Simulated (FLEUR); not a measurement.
# InSb3 (Fm-3m) in FLEUR: further runs, part 2 of 2

FLEUR MaX-R8.1 (later development tree).

## 5. Equation of state, LDA, 27.32 Å³/atom

Changes to inp.xml since step 4:

```diff
@@ -24,3 +24,3 @@
       <xi:include xmlns:xi="http://www.w3.org/2001/XInclude" href="sym.xml"> </xi:include>
-      <bulkLattice scale="0.9864848297">
+      <bulkLattice scale="1.0000000000">
          <bravaisMatrix>
```

The run is started by

```
> inpgen -f crystal.txt -profile fastHighL
> # inp.xml edited to the form shown
> fleur_MPI
```

Wall time 2.1 min (1 thread of Arm Neoverse V2, shared host); peak memory 0.11 GiB.

It converged, with:

```yaml
Free_energy: -688788.5541 eV
Band_gap_on_the_k_mesh: none (metal or under the smearing width)
Valence_electrons_inside_the_program's_atomic_spheres: Sb 19.02, 19.06; In 19.41 (radii Sb 2.66, In 2.66 bohr)
```

## 6. Equation of state, LDA, 28.41 Å³/atom (volume scaled by 1.04)

Changes to inp.xml since step 5:

```diff
@@ -24,3 +24,3 @@
       <xi:include xmlns:xi="http://www.w3.org/2001/XInclude" href="sym.xml"> </xi:include>
-      <bulkLattice scale="1.0000000000">
+      <bulkLattice scale="1.0131594038">
          <bravaisMatrix>
```

Potentials or basis: all-electron, FLAPW.

The run is started by

```
> inpgen -f crystal.txt -profile fastHighL
> # inp.xml edited to the form shown
> fleur_MPI
```

It took 2.3 min on 1 thread of Arm Neoverse V2, shared host; peak memory 0.11 GiB.

The run converged. Its results:

```yaml
Free_energy: -688788.4167 eV
Band_gap_on_the_k_mesh: none (metal or under the smearing width)
Valence_electrons_inside_the_program's_atomic_spheres: Sb 18.99, 19.03; In 19.39 (radii Sb 2.66, In 2.66 bohr)
```

## 7. Equation of state, LDA, 28.96 Å³/atom (volume scaled by 1.06)

Changes to inp.xml since step 6:

```diff
@@ -24,3 +24,3 @@
       <xi:include xmlns:xi="http://www.w3.org/2001/XInclude" href="sym.xml"> </xi:include>
-      <bulkLattice scale="1.0131594038">
+      <bulkLattice scale="1.0196128224">
          <bravaisMatrix>
```

The run is started by

```
> inpgen -f crystal.txt -profile fastHighL
> # inp.xml edited to the form shown
> fleur_MPI
```

It took 2.3 min on 1 thread of Arm Neoverse V2, shared host; peak memory 0.11 GiB.

The run converged. Its results:

| Quantity | Value |
| --- | --- |
| Free energy | -688788.3339 eV |
| Band gap on the k mesh | none (metal or under the smearing width) |
| Valence electrons inside the program's atomic spheres | Sb 18.98, 19.02; In 19.37 (radii Sb 2.66, In 2.66 bohr) |

## 8. Equation of state, LDA

Potentials or basis: all-electron, FLAPW.

This step only gathers the single runs of the series.

Results:

```
Equilibrium volume : 25.18 Å³/atom (rough: see the caveat)
Bulk modulus       : 64 GPa (rough)
```

Energy against volume, from the lowest point:
```
volume (Å³/atom)  energy (meV/atom)
          25.679               0.00
          26.226               6.07
          27.318              28.95
          28.411              63.30
          28.957              83.99
```

Caveat: the minimum lies near or beyond the end of the volumes run.
